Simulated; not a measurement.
**NbAl3: tests of the settings**

The task, for NbAl3: test the k-point mesh shifted by half a step.

Method: DFT PBE, scalar-relativistic, plane waves, PAW.

2 further runs of the same task are left out: 1 for a known fault of the program, 1 that didn't finish.

### Step 1. The structure to begin with

Symmetry: I4/mmm, No. 139, tetragonal system. The conventional cell has a = 3.834 Å, b = 3.834 Å, c = 8.585 Å, α = 90.00°, β = 90.00°, γ = 90.00°. Around Al (site symmetry 4/mmm) lie 4 Nb at 2.71 Å and 8 Al at 2.88 Å. Around Al (site symmetry -4m2) lie 8 Al at 2.71 to 2.88 Å and 4 Nb at 2.88 Å. Nb (site symmetry 4/mmm) is surrounded by 12 Al at 2.71 to 2.88 Å.

As a file:

```xyz
4
Lattice="-1.9170 1.9170 4.2925 1.9170 -1.9170 4.2925 1.9170 1.9170 -4.2925" Properties=species:S:1:pos:R:3 pbc="T T T"
Al    0.0000    0.0000    4.2925
Al    0.0000    1.9170    2.1462
Al    1.9170    0.0000    2.1462
Nb    0.0000    0.0000    0.0000
```

The structure comes from the Materials Project (structure only); it is used as listed.

### Step 2. The base input

Contents of input.yaml:

```yaml
crystal:
  lattice:
    - [-1.9169829227, 1.9169829227, 4.2924503537]
    - [1.9169829227, -1.9169829227, 4.2924503537]
    - [1.9169829227, 1.9169829227, -4.2924503537]
  atoms:
    - { symbol: Al, position: [0.5, 0.5, 0.0] }
    - { symbol: Al, position: [0.75, 0.25, 0.5] }
    - { symbol: Al, position: [0.25, 0.75, 0.5] }
    - { symbol: Nb, position: [0.0, 0.0, 0.0] }
basis:
  ecutwfc: 420
kpoints:
  mp_grid: { grid: [16, 16, 16] }
hamiltonian:
  xc: pbe
scf:
  occupations: { method: gaussian, width: 0.1 }
output:
  forces: true
  stress: true
  eigenvalues: true
  populations: true
```

It was run beforehand and gave: -1541.6192 eV/atom at zero smearing, pressure 1.97 GPa, largest force 0.000 eV/Å, no gap on the mesh, in 6 SCF cycles and 12 s.

### Step 3. K-point mesh shifted by half a step set to 10×10×10

Edit input.yaml of step 2 so:

```diff
@@ -13,3 +13,3 @@
 kpoints:
-  mp_grid: { grid: [16, 16, 16] }
+  mp_grid: { grid: [10, 10, 10], shift: [0.5, 0.5, 0.5] }
 hamiltonian:
@@ -22,2 +22 @@
   eigenvalues: true
-  populations: true
```

Log (excerpt; [...] marks lines left out):

```text
Warning: RAYON_NUM_THREADS=2 ignored (pool sized by the plan → 2); use --threads N
[...]
Pseudopotentials: kind: paw
Pseudopotential: Al, paw, valence charge 3, recommended cutoff 420 eV (normal), Al.paw
Pseudopotential: Nb, paw, valence charge 13, recommended cutoff 420 eV (normal), Nb.paw
Functional definition: PBE
[...]
Crystal: 4 atoms, lattice volume = 63.096 Å³
Basis set: ecut = 420 eV, 1219 PW (Γ), exchange–correlation on 72×72×72 points (8 copies of the dense FFT grid, shifted against one another)
Bands: 15, of which v1, the nominal top of the filled ones, is band 11 counted from 1 (10 counted from 0)
Symmetry: 16 space group operations
Space group: I4/mmm (ITA 139), of the structure as read, at distance tolerance 4.0e-5 Å
k-points: 99 of 1000
[...]
SCF iter   1: F=—  HF=-6166.480553 eV  |F-HF|=—  |Δ(HF+E_count)|=         —  Δρ=2.75e-3  dr2=8.78e-3  ethr=1.77e-3  ⟨swp⟩=5.6  Hψ=8805  notcnv=0
[...]
SCF iter   6: F=-6166.479112 eV  HF=-6166.479112 eV  |F-HF|=5.17e-10  |Δ(HF+E_count)|=   2.07e-8  Δρ=1.98e-6  dr2=2.08e-9  ethr=3.19e-10  ⟨swp⟩=2.0  Hψ=5469  notcnv=0
[...]
SCF converged after 6 iterations
Free energy (F): -6166.479112 eV
[...]
E sigma→0 (E₀):  -6166.477953 eV
Entropy (-TS):   -0.002320 eV (-0.580 meV/atom)
Fermi energy:    11.368447 eV
[...]
--- Forces (eV/Å), atoms counted from 1 ---
  atom   1  Al     0.00000000    -0.00000000     0.00000000
  atom   2  Al     0.00000000     0.00000000     0.00000000
  atom   3  Al    -0.00000000     0.00000000    -0.00000000
  atom   4  Nb    -0.00000000     0.00000000     0.00000000
[...]
--- Stress (GPa, compression-positive) ---
        1.915063       0.000000       0.000000
        0.000000       1.915063       0.000000
        0.000000       0.000000       2.071534
  P = ⅓ Tr σ = 1.9672 GPa (19.672 kbar)
--- Band table (eV; the first three rows and the last of 99) ---
  k-point 0: bands = ["-43.1269", "-19.3173", "-19.3162", "-19.1574", "1.2120", "7.4372", "8.4441", "8.5561", "8.8701", "9.8090", "10.5946", "13.0151", "13.1790", "13.4660", "14.0362"]
[...]
```

It took 3.4 s on 2 threads of an Arm CPU, shared host; peak memory 0.39 GiB.

This run gives -1541.6195 eV/atom at zero smearing, pressure 1.97 GPa and no gap on the mesh.

### Step 4. K-point mesh shifted by half a step: 12×12×12

Edit input.yaml of step 3 so:

```diff
@@ -13,3 +13,3 @@
 kpoints:
-  mp_grid: { grid: [10, 10, 10], shift: [0.5, 0.5, 0.5] }
+  mp_grid: { grid: [12, 12, 12], shift: [0.5, 0.5, 0.5] }
 hamiltonian:
```

Log (excerpt; [...] marks lines left out):

```text
Warning: RAYON_NUM_THREADS=2 ignored (pool sized by the plan → 2); use --threads N
[...]
[... 4 set-up lines as earlier in the session ...]
[...]
Crystal: 4 atoms, lattice volume = 63.096 Å³
Basis set: ecut = 420 eV, 1219 PW (Γ), exchange–correlation on 72×72×72 points (8 copies of the dense FFT grid, shifted against one another)
Bands: 15, of which v1, the nominal top of the filled ones, is band 11 counted from 1 (10 counted from 0)
[... 2 set-up lines as earlier in the session ...]
k-points: 159 of 1728
[...]
SCF iter   1: F=—  HF=-6166.480238 eV  |F-HF|=—  |Δ(HF+E_count)|=         —  Δρ=2.72e-3  dr2=8.83e-3  ethr=1.77e-3  ⟨swp⟩=5.5  Hψ=14166  notcnv=0
[...]
SCF iter   6: F=-6166.478742 eV  HF=-6166.478742 eV  |F-HF|=2.79e-10  |Δ(HF+E_count)|=   1.81e-8  Δρ=1.92e-6  dr2=1.71e-9  ethr=3.31e-10  ⟨swp⟩=2.0  Hψ=8727  notcnv=0
[...]
SCF converged after 6 iterations
Free energy (F): -6166.478742 eV
[...]
E sigma→0 (E₀):  -6166.477438 eV
Entropy (-TS):   -0.002608 eV (-0.652 meV/atom)
Fermi energy:    11.356824 eV
[...]
--- Forces (eV/Å), atoms counted from 1 ---
  atom   1  Al     0.00000000    -0.00000000    -0.00000000
  atom   2  Al     0.00000000     0.00000000     0.00000000
  atom   3  Al    -0.00000000     0.00000000    -0.00000000
  atom   4  Nb    -0.00000000     0.00000000     0.00000000
[...]
--- Stress (GPa, compression-positive) ---
        1.926413       0.000000       0.000000
        0.000000       1.926413       0.000000
        0.000000       0.000000       2.064800
  P = ⅓ Tr σ = 1.9725 GPa (19.725 kbar)
--- Band table (eV; the first three rows and the last of 159) ---
  k-point 0: bands = ["-43.1276", "-19.3146", "-19.3138", "-19.1604", "1.1385", "7.4848", "8.4414", "8.6327", "8.9490", "9.7089", "10.8045", "13.0709", "13.1342", "13.4363", "13.8352"]
[...]
```

Run time: 5.2 s. Hardware: 2 threads of an Arm CPU, shared host; peak memory 0.43 GiB.

Read-out: -1541.6194 eV/atom at zero smearing, pressure 1.97 GPa and no gap on the mesh.

### Step 5. K-point mesh shifted by half a step: 14×14×14

Edit input.yaml of step 4 so:

```diff
@@ -13,3 +13,3 @@
 kpoints:
-  mp_grid: { grid: [12, 12, 12], shift: [0.5, 0.5, 0.5] }
+  mp_grid: { grid: [14, 14, 14], shift: [0.5, 0.5, 0.5] }
 hamiltonian:
```

Log (excerpt; [...] marks lines left out):

```text
Warning: RAYON_NUM_THREADS=2 ignored (pool sized by the plan → 2); use --threads N
[...]
[... 4 set-up lines as earlier in the session ...]
[...]
Crystal: 4 atoms, lattice volume = 63.096 Å³
Basis set: ecut = 420 eV, 1219 PW (Γ), exchange–correlation on 72×72×72 points (8 copies of the dense FFT grid, shifted against one another)
Bands: 15, of which v1, the nominal top of the filled ones, is band 11 counted from 1 (10 counted from 0)
[... 2 set-up lines as earlier in the session ...]
k-points: 240 of 2744
[...]
SCF iter   1: F=—  HF=-6166.479947 eV  |F-HF|=—  |Δ(HF+E_count)|=         —  Δρ=2.76e-3  dr2=9.17e-3  ethr=1.77e-3  ⟨swp⟩=5.5  Hψ=21304  notcnv=0
[...]
SCF iter   6: F=-6166.478400 eV  HF=-6166.478400 eV  |F-HF|=4.20e-10  |Δ(HF+E_count)|=   1.87e-8  Δρ=1.97e-6  dr2=1.95e-9  ethr=3.36e-10  ⟨swp⟩=2.0  Hψ=13372  notcnv=0
[...]
SCF converged after 6 iterations
Free energy (F): -6166.478400 eV
[...]
E sigma→0 (E₀):  -6166.477002 eV
Entropy (-TS):   -0.002796 eV (-0.699 meV/atom)
Fermi energy:    11.365547 eV
[...]
--- Forces (eV/Å), atoms counted from 1 ---
  atom   1  Al     0.00000000    -0.00000000    -0.00000000
  atom   2  Al     0.00000000     0.00000000     0.00000000
  atom   3  Al    -0.00000000    -0.00000000    -0.00000000
  atom   4  Nb    -0.00000000     0.00000000     0.00000000
[...]
--- Stress (GPa, compression-positive) ---
        1.923577       0.000000       0.000000
        0.000000       1.923577       0.000000
        0.000000       0.000000       2.070601
  P = ⅓ Tr σ = 1.9726 GPa (19.726 kbar)
--- Band table (eV; the first three rows and the last of 240) ---
  k-point 0: bands = ["-43.1261", "-19.3121", "-19.3115", "-19.1587", "1.0939", "7.5132", "8.4511", "8.6652", "9.0196", "9.6301", "10.9494", "13.0927", "13.1047", "13.4394", "13.7012"]
[...]
```

Wall time 7.6 s (2 threads of an Arm CPU, shared host); peak memory 0.49 GiB.

This run gives -1541.6193 eV/atom at zero smearing, pressure 1.97 GPa and no gap on the mesh.

### Step 6. Summary: the k-point mesh shifted by half a step

Energies are per atom, extrapolated to zero smearing, and count from the base run (16×16×16 mesh through Γ, Gaussian smearing of 0.1 eV). Pressure is positive in compression.

```tsv
shifted mesh	ΔE (meV/atom)	pressure (GPa)	irreducible points	SCF cycles	CPU time
10×10×10	-0.29	1.97	99	6	5.9 s
12×12×12	-0.16	1.97	159	6	9.1 s
14×14×14	-0.05	1.97	240	6	14 s
```

CPU times come from a shared host, so they are rough.

### Step 7. Outcome

| quantity | value |
| --- | --- |
| largest energy shift, k-point mesh shifted by half a step | -0.29 meV/atom at 10×10×10 |

The densest shifted mesh lands 0.05 meV/atom from the base run.
